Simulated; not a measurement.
# CH3F3SSn: a spread of methods and bases

Aim: run CH3F3SSn under a spread of inputs, and see what each costs and gives.

Computed with an electronic-structure code, Gaussian basis. Level: the settings change from run to run.

## Step 1: The molecule

The structure was relaxed beforehand with PBE0-D4 in a triple-zeta def2 set. Sn takes a core potential in def2 sets; no spin-orbit term is included.

SMILES `C[S][Sn]([F])([F])[F]`, 9 atoms, charge 0, spin multiplicity 1.

Atoms are counted from 1 here; the program's logs count them from 0.

Bond lengths: C1–S2 1.824 Å, C1–H7 1.088 Å, C1–H8 1.088 Å, C1–H9 1.090 Å, S2–Sn3 2.341 Å, Sn3–F4 1.896 Å, Sn3–F5 1.891 Å, Sn3–F6 1.897 Å. Angles: S2–C1–H7 111.5°, S2–C1–H8 111.4°, S2–C1–H9 104.7°, H7–C1–H8 111.0°, H7–C1–H9 109.0°, H8–C1–H9 109.0°, C1–S2–Sn3 98.4°, S2–Sn3–F4 113.8°, S2–Sn3–F5 113.7°, S2–Sn3–F6 113.2°, F4–Sn3–F5 106.2°, F4–Sn3–F6 102.7°, F5–Sn3–F6 106.4°.

## Step 2: BLYP/ANO-RCC-VTZP

Options: multiplicity 3, D3(BJ) with three-body dispersion.

in.yaml reads:

```yaml
crystal:
  periodic: [false, false, false]
  atoms:
    - {symbol: C, position_ang: [-0.051424, -1.405400, 0.888702]}
    - {symbol: S, position_ang: [1.320596, -0.676340, -0.067701]}
    - {symbol: Sn, position_ang: [0.215837, 1.234135, -0.847406]}
    - {symbol: F, position_ang: [-1.312369, 0.854871, -1.904328]}
    - {symbol: F, position_ang: [1.308296, 2.370485, -1.891123]}
    - {symbol: F, position_ang: [-0.497274, 2.306219, 0.545282]}
    - {symbol: H, position_ang: [-0.371744, -0.745218, 1.692382]}
    - {symbol: H, position_ang: [-0.888187, -1.670405, 0.245364]}
    - {symbol: H, position_ang: [0.364767, -2.314848, 1.321730]}
basis:
  gaussian: {orbitals: ANO-RCC-VTZP}
magnetization: {spin_polarized: true, initial_magnetization: 2}
hamiltonian: {xc: {name: BLYP}, dispersion: d3bjatm}
output: {forces: true}
```

Started as:

```console
dft run in.yaml --threads 4 --pin off --events-out ev --progress --plain --max-ram 11315MiB
```

Output, cut to the lines that bear on the results:

```text
Functional definition: BLYP
  name "BLYP"
  cite "Becke, Phys. Rev. A 38, 3098 (1988) doi:10.1103/PhysRevA.38.3098"
  cite "Lee, Yang & Parr, Phys. Rev. B 37, 785 (1988) doi:10.1103/PhysRevB.37.785"
[...]
2009 factors; their error is unknown
[...]
mean field -188189.96319547 eV, -6915.8535876950 hartree, gradient 4.4e-5 eV, S^2 2.003546; 10 other end points of the search recorded, 0 dependent functions left out
[...]
reference -188189.96366027 eV, -6915.8536047761 hartree; 52, 50 occupied and 212, 214 virtual orbitals, 2009 factors
Total energy: -188190.42473218 eV, -6915.8705488564 hartree
Relativity: scalar
Atom 0 at    -0.051424    -1.405400     0.888702 Å, force     0.695543    -0.659717     0.195970 eV/Å
Atom 1 at     1.320596    -0.676340    -0.067701 Å, force     2.416129    -4.352178     1.807016 eV/Å
Atom 2 at     0.215837     1.234135    -0.847406 Å, force    -1.262301     2.182385    -0.900350 eV/Å
Atom 3 at    -1.312369     0.854871    -1.904328 Å, force    -1.993277    -0.614082    -1.433653 eV/Å
Atom 4 at     1.308296     2.370485    -1.891123 Å, force     1.481990     1.431658    -1.345026 eV/Å
Atom 5 at    -0.497274     2.306219     0.545282 Å, force    -0.865577     1.378919     1.929358 eV/Å
Atom 6 at    -0.371744    -0.745218     1.692382 Å, force    -0.153702     0.455855    -0.005006 eV/Å
Atom 7 at    -0.888187    -1.670405     0.245364 Å, force    -0.258250     0.252566    -0.308370 eV/Å
Atom 8 at     0.364767    -2.314848     1.321730 Å, force    -0.060555    -0.075404     0.060060 eV/Å
Dipole moment:     0.376220    -1.468212     0.770766 e Å
```

It took 36 s on 4 threads of Intel Xeon Platinum 8259CL at 2.50GHz, shared host; peak memory 1.1 GiB.

Largest force 5.296 eV/Å, dipole 8.17 D, ⟨S²⟩ 2.004.

## Step 3: r2SCAN/x2c-TZVPPall

Set apart from the defaults: unrestricted orbitals, coordinates scaled by 1.25.

in.yaml reads:

```yaml
crystal:
  periodic: [false, false, false]
  atoms:
    - {symbol: C, position_ang: [-0.064280, -1.756750, 1.110878]}
    - {symbol: S, position_ang: [1.650746, -0.845425, -0.084627]}
    - {symbol: Sn, position_ang: [0.269796, 1.542669, -1.059258]}
    - {symbol: F, position_ang: [-1.640461, 1.068589, -2.380410]}
    - {symbol: F, position_ang: [1.635370, 2.963107, -2.363904]}
    - {symbol: F, position_ang: [-0.621592, 2.882774, 0.681602]}
    - {symbol: H, position_ang: [-0.464680, -0.931522, 2.115477]}
    - {symbol: H, position_ang: [-1.110234, -2.088006, 0.306705]}
    - {symbol: H, position_ang: [0.455959, -2.893560, 1.652163]}
basis:
  gaussian: {orbitals: x2c-TZVPPall}
magnetization: {spin_polarized: true, initial_magnetization: 0}
hamiltonian: {xc: {name: r2SCAN}}
```

The command is unchanged.

Output, cut to the lines that bear on the results:

```text
Functional definition: r2SCAN
  name "r2SCAN"
  cite "Furness, Kaplan, Ning, Perdew & Sun, J. Phys. Chem. Lett. 11, 8208 (2020) doi:10.1021/acs.jpclett.0c02405"
  cite "Furness, Kaplan, Ning, Perdew & Sun, J. Phys. Chem. Lett. 11, 9248 (2020) doi:10.1021/acs.jpclett.0c03077"
  parent r2scan
[...]
1685 factors; their error is unknown
[...]
mean field -188179.84246059 eV, -6915.4816575483 hartree, gradient 6.7e-6 eV, S^2 0.283941; 11 other end points of the search recorded, 0 dependent functions left out
reference -188179.84247386 eV, -6915.4816580360 hartree; 51, 51 occupied and 217, 217 virtual orbitals, 1685 factors
Total energy: -188179.84247386 eV, -6915.4816580360 hartree
Relativity: scalar
```

Wall time 51 s (4 threads of Intel Xeon Platinum 8259CL at 2.50GHz, shared host); peak memory 1 GiB.

⟨S²⟩ 0.284. The spin excess of 0.28 shows a contaminated determinant.

## Step 4: wB97X-V/def2-mTZVPP

in.yaml reads:

```yaml
crystal:
  periodic: [false, false, false]
  atoms:
    - {symbol: C, position_ang: [-0.051424, -1.405400, 0.888702]}
    - {symbol: S, position_ang: [1.320596, -0.676340, -0.067701]}
    - {symbol: Sn, position_ang: [0.215837, 1.234135, -0.847406]}
    - {symbol: F, position_ang: [-1.312369, 0.854871, -1.904328]}
    - {symbol: F, position_ang: [1.308296, 2.370485, -1.891123]}
    - {symbol: F, position_ang: [-0.497274, 2.306219, 0.545282]}
    - {symbol: H, position_ang: [-0.371744, -0.745218, 1.692382]}
    - {symbol: H, position_ang: [-0.888187, -1.670405, 0.245364]}
    - {symbol: H, position_ang: [0.364767, -2.314848, 1.321730]}
basis:
  gaussian: {orbitals: def2-mTZVPP}
hamiltonian: {xc: {name: wB97X-V}}
output: {forces: true}
```

Launched as before.

Output, cut to the lines that bear on the results:

```text
Functional definition: wB97X-V
  name "wB97X-V"
  cite "Mardirossian & Head-Gordon, Phys. Chem. Chem. Phys. 16, 9904 (2014) doi:10.1039/C3CP54374A"
  cite "Becke, J. Chem. Phys. 107, 8554 (1997) doi:10.1063/1.475007"
  cite "Vydrov & Van Voorhis, J. Chem. Phys. 133, 244103 (2010) doi:10.1063/1.3521275"
[...]
      + integral(e_c_pw_opposite_spin*poly(b97_u_opposite, cos0, cos1)) + vv10(b, c)
1456 factors; their error is unknown
385 factors; integrals over basis functions are off by at most 5.8e-6 eV
[...]
mean field -25905.45230312 eV, -952.0078127936 hartree, gradient 3.0e-5 eV, S^2 0.000000; 0 other end points of the search recorded, 0 dependent functions left out
[...]
reference -25905.45230079 eV, -952.0078127077 hartree; 37, 37 occupied and 132, 132 virtual orbitals, 1456 factors
Total energy: -25905.45230079 eV, -952.0078127077 hartree
Atom 0 at    -0.051424    -1.405400     0.888702 Å, force    -0.103021    -0.120668     0.113999 eV/Å
Atom 1 at     1.320596    -0.676340    -0.067701 Å, force     0.232930     0.138282    -0.172105 eV/Å
Atom 2 at     0.215837     1.234135    -0.847406 Å, force     0.198153    -0.337795     0.133823 eV/Å
Atom 3 at    -1.312369     0.854871    -1.904328 Å, force    -0.330636    -0.109829    -0.226327 eV/Å
Atom 4 at     1.308296     2.370485    -1.891123 Å, force     0.274475     0.242386    -0.235589 eV/Å
Atom 5 at    -0.497274     2.306219     0.545282 Å, force    -0.148003     0.215394     0.323161 eV/Å
Atom 6 at    -0.371744    -0.745218     1.692382 Å, force    -0.032850     0.046062     0.060959 eV/Å
Atom 7 at    -0.888187    -1.670405     0.245364 Å, force    -0.069924    -0.018073    -0.041510 eV/Å
Atom 8 at     0.364767    -2.314848     1.321730 Å, force    -0.021125    -0.055759     0.043589 eV/Å
Dipole moment:     0.083354    -0.729466     0.421463 e Å
```

Run time: 7.5 s. Hardware: 4 threads of Intel Xeon Platinum 8259CL at 2.50GHz, shared host; peak memory 0.67 GiB.

Largest force 0.435 eV/Å, dipole 4.07 D.

## Step 5: r2SCAN/def2-mTZVPP

This run has multiplicity 3, high accuracy, the search for lower states set to light.

Changes to in.yaml since step 4:

```diff
@@ -14,3 +14,6 @@
   gaussian: {orbitals: def2-mTZVPP}
-hamiltonian: {xc: {name: wB97X-V}}
+magnetization: {spin_polarized: true, initial_magnetization: 2}
+hamiltonian: {xc: {name: r2SCAN}}
+accuracy: high
+scf: {lower_state_search: light}
 output: {forces: true}
```

The command is unchanged.

Output, cut to the lines that bear on the results:

```text
Functional definition: r2SCAN
  name "r2SCAN"
  cite "Furness, Kaplan, Ning, Perdew & Sun, J. Phys. Chem. Lett. 11, 8208 (2020) doi:10.1021/acs.jpclett.0c02405"
  cite "Furness, Kaplan, Ning, Perdew & Sun, J. Phys. Chem. Lett. 11, 9248 (2020) doi:10.1021/acs.jpclett.0c03077"
  parent r2scan
[...]
3495 factors; integrals over basis functions are off by at most 2.8e-8 eV
[...]
mean field -25904.33396602 eV, -951.9667146632 hartree, gradient 2.7e-8 eV, S^2 2.007620; 6 other end points of the search recorded, 0 dependent functions left out
[...]
reference -25904.33397073 eV, -951.9667148361 hartree; 38, 36 occupied and 131, 133 virtual orbitals, 3495 factors
Total energy: -25904.33397073 eV, -951.9667148361 hartree
Atom 0 at    -0.051424    -1.405400     0.888702 Å, force     0.781037    -0.567163     0.106588 eV/Å
Atom 1 at     1.320596    -0.676340    -0.067701 Å, force     2.424266    -4.706114     2.026159 eV/Å
Atom 2 at     0.215837     1.234135    -0.847406 Å, force    -1.609607     2.593963    -1.037134 eV/Å
Atom 3 at    -1.312369     0.854871    -1.904328 Å, force    -1.720249    -0.494234    -1.253154 eV/Å
Atom 4 at     1.308296     2.370485    -1.891123 Å, force     1.248637     1.247424    -1.154787 eV/Å
Atom 5 at    -0.497274     2.306219     0.545282 Å, force    -0.746892     1.219635     1.644359 eV/Å
Atom 6 at    -0.371744    -0.745218     1.692382 Å, force    -0.108715     0.425324    -0.080313 eV/Å
Atom 7 at    -0.888187    -1.670405     0.245364 Å, force    -0.174965     0.287298    -0.279534 eV/Å
Atom 8 at     0.364767    -2.314848     1.321730 Å, force    -0.093512    -0.006132     0.027815 eV/Å
Dipole moment:     0.364534    -1.456434     0.768993 e Å
```

It took 27 s on 4 threads of Intel Xeon Platinum 8259CL at 2.50GHz, shared host; peak memory 1.1 GiB.

Largest force 5.668 eV/Å, dipole 8.10 D, ⟨S²⟩ 2.008.

## Step 6: SVWN5/def2-TZVP

This run has charge -1, multiplicity 2, restricted open-shell orbitals, coordinates scaled by 1.12.

in.yaml reads:

```yaml
crystal:
  periodic: [false, false, false]
  atoms:
    - {symbol: C, position_ang: [-0.057595, -1.574048, 0.995347]}
    - {symbol: S, position_ang: [1.479068, -0.757501, -0.075825]}
    - {symbol: Sn, position_ang: [0.241738, 1.382231, -0.949095]}
    - {symbol: F, position_ang: [-1.469853, 0.957456, -2.132848]}
    - {symbol: F, position_ang: [1.465292, 2.654944, -2.118058]}
    - {symbol: F, position_ang: [-0.556947, 2.582966, 0.610715]}
    - {symbol: H, position_ang: [-0.416354, -0.834644, 1.895468]}
    - {symbol: H, position_ang: [-0.994769, -1.870853, 0.274808]}
    - {symbol: H, position_ang: [0.408539, -2.592630, 1.480338]}
basis:
  gaussian: {orbitals: def2-TZVP}
total_charge: -1
magnetization: {spin_polarized: false, initial_magnetization: 1}
hamiltonian: {xc: {name: SVWN5}}
```

Launched as before.

Output:

```text
Functional definition: SVWN5
  name "SVWN5"
  cite "Dirac, Proc. Camb. Phil. Soc. 26, 376 (1930) doi:10.1017/S0305004100016108"
  cite "Slater, Phys. Rev. 81, 385 (1951) doi:10.1103/PhysRev.81.385"
  cite "Vosko, Wilk & Nusair, Can. J. Phys. 58, 1200 (1980) doi:10.1139/p80-159"
  exchange = slater_x
  correlation = vwn5_c
1429 factors; their error is unknown
mean field evaluation 1: about -25799.4283 eV, gradient 4.6e1 eV
mean field evaluation 2: about -25780.0110 eV, gradient 1.0e2 eV
mean field evaluation 4: about -25803.9558 eV, gradient 1.0e1 eV
mean field evaluation 8: about -25804.2185 eV, gradient 1.1e-1 eV
mean field evaluation 16: about -25804.2045 eV, gradient 4.6e-3 eV
mean field evaluation 32: about -25795.7061 eV, gradient 5.1e1 eV
mean field -25804.20451507 eV, -948.2870252108 hartree, gradient 7.9e-5 eV, S^2 0.750000; 2 other end points of the search recorded, 0 dependent functions left out
reference -25804.20457065 eV, -948.2870272532 hartree; 38, 37 occupied and 191, 192 virtual orbitals, 1429 factors
Total energy: -25804.20457065 eV, -948.2870272532 hartree
```

Run time: 4 s. Hardware: 4 threads of Intel Xeon Platinum 8259CL at 2.50GHz, shared host.

## Step 7: PBE0/x2c-TZVPPall

This run has multiplicity 3, a point charge of -1.00 e beside it, high accuracy.

in.yaml reads:

```yaml
crystal:
  periodic: [false, false, false]
  atoms:
    - {symbol: C, position_ang: [-0.051424, -1.405400, 0.888702]}
    - {symbol: S, position_ang: [1.320596, -0.676340, -0.067701]}
    - {symbol: Sn, position_ang: [0.215837, 1.234135, -0.847406]}
    - {symbol: F, position_ang: [-1.312369, 0.854871, -1.904328]}
    - {symbol: F, position_ang: [1.308296, 2.370485, -1.891123]}
    - {symbol: F, position_ang: [-0.497274, 2.306219, 0.545282]}
    - {symbol: H, position_ang: [-0.371744, -0.745218, 1.692382]}
    - {symbol: H, position_ang: [-0.888187, -1.670405, 0.245364]}
    - {symbol: H, position_ang: [0.364767, -2.314848, 1.321730]}
basis:
  gaussian: {orbitals: x2c-TZVPPall, point_charges: [{charge: -1.00, position_ang: [6.292, 0.001, -0.275]}]}
magnetization: {spin_polarized: true, initial_magnetization: 2}
hamiltonian: {xc: {name: PBE0}}
accuracy: high
output: {forces: true}
```

The command is unchanged.

Output, cut to the lines that bear on the results:

```text
Functional definition: PBE0
  name "PBE0"
  cite "Adamo & Barone, J. Chem. Phys. 110, 6158 (1999) doi:10.1063/1.478522"
  cite "Perdew, Burke & Ernzerhof, Phys. Rev. Lett. 77, 3865 (1996) doi:10.1103/PhysRevLett.77.3865"
  parent pbe
[...]
4653 factors; integrals over basis functions are off by at most 1.8e-7 eV
[...]
mean field -188166.50908257 eV, -6914.9916649437 hartree, gradient 2.1e-8 eV, S^2 2.007649; 4 other end points of the search recorded, 0 dependent functions left out
[...]
reference -188166.50908546 eV, -6914.9916650500 hartree; 52, 50 occupied and 216, 218 virtual orbitals, 4653 factors
Total energy: -188166.50908546 eV, -6914.9916650500 hartree
Relativity: scalar
Atom 0 at    -0.051424    -1.405400     0.888702 Å, force     0.947403    -0.317339    -0.074216 eV/Å
Atom 1 at     1.320596    -0.676340    -0.067701 Å, force     2.187844    -4.645803     2.103517 eV/Å
Atom 2 at     0.215837     1.234135    -0.847406 Å, force    -1.377652     2.791902    -1.088795 eV/Å
Atom 3 at    -1.312369     0.854871    -1.904328 Å, force    -1.506473    -0.393860    -1.117610 eV/Å
Atom 4 at     1.308296     2.370485    -1.891123 Å, force     0.746426     0.905031    -0.822229 eV/Å
Atom 5 at    -0.497274     2.306219     0.545282 Å, force    -0.631717     1.038301     1.331611 eV/Å
Atom 6 at    -0.371744    -0.745218     1.692382 Å, force    -0.074463     0.343151    -0.134926 eV/Å
Atom 7 at    -0.888187    -1.670405     0.245364 Å, force    -0.102514     0.293364    -0.225559 eV/Å
Atom 8 at     0.364767    -2.314848     1.321730 Å, force    -0.064441     0.050337    -0.011541 eV/Å
Dipole moment:     0.663393    -1.509660     0.764558 e Å
```

Run time: 56 s. Hardware: 4 threads of Intel Xeon Platinum 8259CL at 2.50GHz, shared host; peak memory 2.7 GiB.

Largest force 5.549 eV/Å, dipole 8.73 D, ⟨S²⟩ 2.008.

## Step 8: HSE06/x2c-TZVPPall

Set apart from the defaults: charge +1, multiplicity 2, restricted open-shell orbitals, the search for lower states set to off.

Changes to in.yaml since step 7:

```diff
@@ -13,6 +13,7 @@
 basis:
-  gaussian: {orbitals: x2c-TZVPPall, point_charges: [{charge: -1.00, position_ang: [6.292, 0.001, -0.275]}]}
-magnetization: {spin_polarized: true, initial_magnetization: 2}
-hamiltonian: {xc: {name: PBE0}}
-accuracy: high
+  gaussian: {orbitals: x2c-TZVPPall}
+total_charge: 1
+magnetization: {spin_polarized: false, initial_magnetization: 1}
+hamiltonian: {xc: {name: HSE06}}
+scf: {lower_state_search: off}
 output: {forces: true}
```

Same command.

Output, cut to the lines that bear on the results:

```text
Functional definition: HSE06
  name "HSE06"
  cite "Heyd, Scuseria & Ernzerhof, J. Chem. Phys. 118, 8207 (2003) doi:10.1063/1.1564060"
  cite "Krukau, Vydrov, Izmaylov & Scuseria, J. Chem. Phys. 125, 224106 (2006) doi:10.1063/1.2404663"
  cite "Heyd & Scuseria, J. Chem. Phys. 120, 7274 (2004) doi:10.1063/1.1668634"
  cite "Ernzerhof & Perdew, J. Chem. Phys. 109, 3313 (1998) doi:10.1063/1.476928"
  cite "Perdew, Burke & Ernzerhof, Phys. Rev. Lett. 77, 3865 (1996) doi:10.1103/PhysRevLett.77.3865"
  parent pbe
[...]
  # The whole range is PBE's own exchange, as in plane waves. The composition of these papers is wPBEh.
[...]
1800 factors; their error is unknown
108 factors; integrals over basis functions are off by at most 3.0e-7 eV
[...]
Atom 0 at    -0.051424    -1.405400     0.888702 Å, force     0.928825    -0.492330     0.010643 eV/Å
Atom 1 at     1.320596    -0.676340    -0.067701 Å, force     0.071763    -1.694012     1.014238 eV/Å
Atom 2 at     0.215837     1.234135    -0.847406 Å, force    -1.726825     3.248756    -1.381872 eV/Å
Atom 3 at    -1.312369     0.854871    -1.904328 Å, force     0.609126    -0.345983     0.409810 eV/Å
Atom 4 at     1.308296     2.370485    -1.891123 Å, force    -0.080568    -0.631314     0.408924 eV/Å
Atom 5 at    -0.497274     2.306219     0.545282 Å, force     0.426871    -0.672638    -0.144554 eV/Å
Atom 6 at    -0.371744    -0.745218     1.692382 Å, force    -0.074930     0.413106     0.014574 eV/Å
Atom 7 at    -0.888187    -1.670405     0.245364 Å, force    -0.192633     0.194834    -0.321237 eV/Å
Atom 8 at     0.364767    -2.314848     1.321730 Å, force     0.038372    -0.020421    -0.010525 eV/Å
Dipole moment:     0.506547    -1.846902     0.956921 e Å
Checks for a lower state left out: stability, starts, cluster_reference, orbital_swaps, neighbouring_geometries, increment
```

Run time: 11 s. Hardware: 4 threads of Intel Xeon Platinum 8259CL at 2.50GHz, shared host; peak memory 1.2 GiB.

Largest force 3.930 eV/Å.

## Step 9: B3LYP5/def2-mTZVP

Changes to in.yaml since step 8:

```diff
@@ -13,7 +13,3 @@
 basis:
-  gaussian: {orbitals: x2c-TZVPPall}
-total_charge: 1
-magnetization: {spin_polarized: false, initial_magnetization: 1}
-hamiltonian: {xc: {name: HSE06}}
-scf: {lower_state_search: off}
-output: {forces: true}
+  gaussian: {orbitals: def2-mTZVP}
+hamiltonian: {xc: {name: B3LYP5}}
```

The command is unchanged.

Output, cut to the lines that bear on the results:

```text
Functional definition: B3LYP5
  name "B3LYP5"
  cite "Stephens, Devlin, Chabalowski & Frisch, J. Phys. Chem. 98, 11623 (1994) doi:10.1021/j100096a001"
  cite "Becke, Phys. Rev. A 38, 3098 (1988) doi:10.1103/PhysRevA.38.3098"
  cite "Lee, Yang & Parr, Phys. Rev. B 37, 785 (1988) doi:10.1103/PhysRevB.37.785"
  cite "Vosko, Wilk & Nusair, Can. J. Phys. 58, 1200 (1980) doi:10.1139/p80-159"
[...]
1365 factors; their error is unknown
[...]
mean field -25905.12607211 eV, -951.9958240249 hartree, gradient 3.0e-5 eV, S^2 0.000000; 0 other end points of the search recorded, 0 dependent functions left out
reference -25905.12635102 eV, -951.9958342745 hartree; 37, 37 occupied and 106, 106 virtual orbitals, 1365 factors
Total energy: -25905.12635102 eV, -951.9958342745 hartree
```

Wall time 1.8 s (4 threads of Intel Xeon Platinum 8259CL at 2.50GHz, shared host).

## Step 10: RPA/x2c-TZVPPall

Options: unrestricted orbitals, correlated electrons set to all, high accuracy.

Changes to in.yaml since step 9:

```diff
@@ -13,3 +13,6 @@
 basis:
-  gaussian: {orbitals: def2-mTZVP}
-hamiltonian: {xc: {name: B3LYP5}}
+  gaussian: {orbitals: x2c-TZVPPall}
+magnetization: {spin_polarized: true, initial_magnetization: 0}
+hamiltonian: {xc: {name: HF}}
+correlation: {method: rpa, electrons: all}
+accuracy: high
```

Launched as before.

Output:

```text
Functional definition: HF
  name "HF"
  cite "Fock, Z. Phys. 61, 126 (1930) doi:10.1007/BF01340294"
  parent pbe
  exchange = exact_x
  correlation = 0
4653 factors; integrals over basis functions are off by at most 1.8e-7 eV
mean field evaluation 1: about -188053.0917 eV, gradient 3.7e1 eV
mean field evaluation 2: about -188053.1049 eV, gradient 3.7e1 eV
mean field evaluation 4: about -188057.8901 eV, gradient 2.1e0 eV
mean field evaluation 8: about -188057.9318 eV, gradient 4.8e-4 eV
mean field -188057.93180884 eV, -6911.0015237304 hartree, gradient 1.6e-8 eV, S^2 0.000000; 0 other end points of the search recorded, 0 dependent functions left out
reference -188057.93180884 eV, -6911.0015237304 hartree; 51, 51 occupied and 217, 217 virtual orbitals, 4653 factors
Total energy: -188113.88842544 eV, -6913.0578914618 hartree
Relativity: scalar
```

It took 86 s on 4 threads of Intel Xeon Platinum 8259CL at 2.50GHz, shared host; peak memory 3.5 GiB.

⟨S²⟩ 0.000.

## Step 11: All runs side by side

```tsv
level	charge	multiplicity	geometry	functions	energy (eV)	time
BLYP/ANO-RCC-VTZP	0	3	relaxed	264	-188190.425	36 s
r2SCAN/x2c-TZVPPall	0	1	scaled	268	-188179.842	51 s
wB97X-V/def2-mTZVPP	0	1	relaxed	169	-25905.452	7.5 s
r2SCAN/def2-mTZVPP	0	3	relaxed	169	-25904.334	27 s
SVWN5/def2-TZVP	-1	2	scaled	229	-25804.205	4 s
PBE0/x2c-TZVPPall	0	3	relaxed, point charge	268	-188166.509	56 s
HSE06/x2c-TZVPPall	1	2	relaxed	268	-188159.727	11 s
B3LYP5/def2-mTZVP	0	1	relaxed	143	-25905.126	1.8 s
RPA/x2c-TZVPPall	0	1	relaxed	268	-188113.888	86 s
```

## Step 12: Outcome

| quantity | value |
| --- | --- |
| runs | 9 |
| quickest | B3LYP5/def2-mTZVP, 1.8 s |
| slowest | RPA/x2c-TZVPPall, 86 s |
| spread of total energies, same state and geometry | 162208.8 eV |

In words: Run time spans a factor of 47, from B3LYP5/def2-mTZVP to RPA/x2c-TZVPPall. The jobs differ in tasks and options as well as level. Total energies at one charge and spin differ by 162209 eV between levels, so only differences within one level mean anything. Some of these runs are scalar-relativistic and others not, which shifts the totals of all-electron atoms past neon by eV; core potentials, where a basis has them, take the core out of the total altogether. At the PBE0-D4/def2-TZVP geometry and in the same state, runs without warnings or point charges leave forces up to 0.44 eV/Å (wB97X-V/def2-mTZVPP).
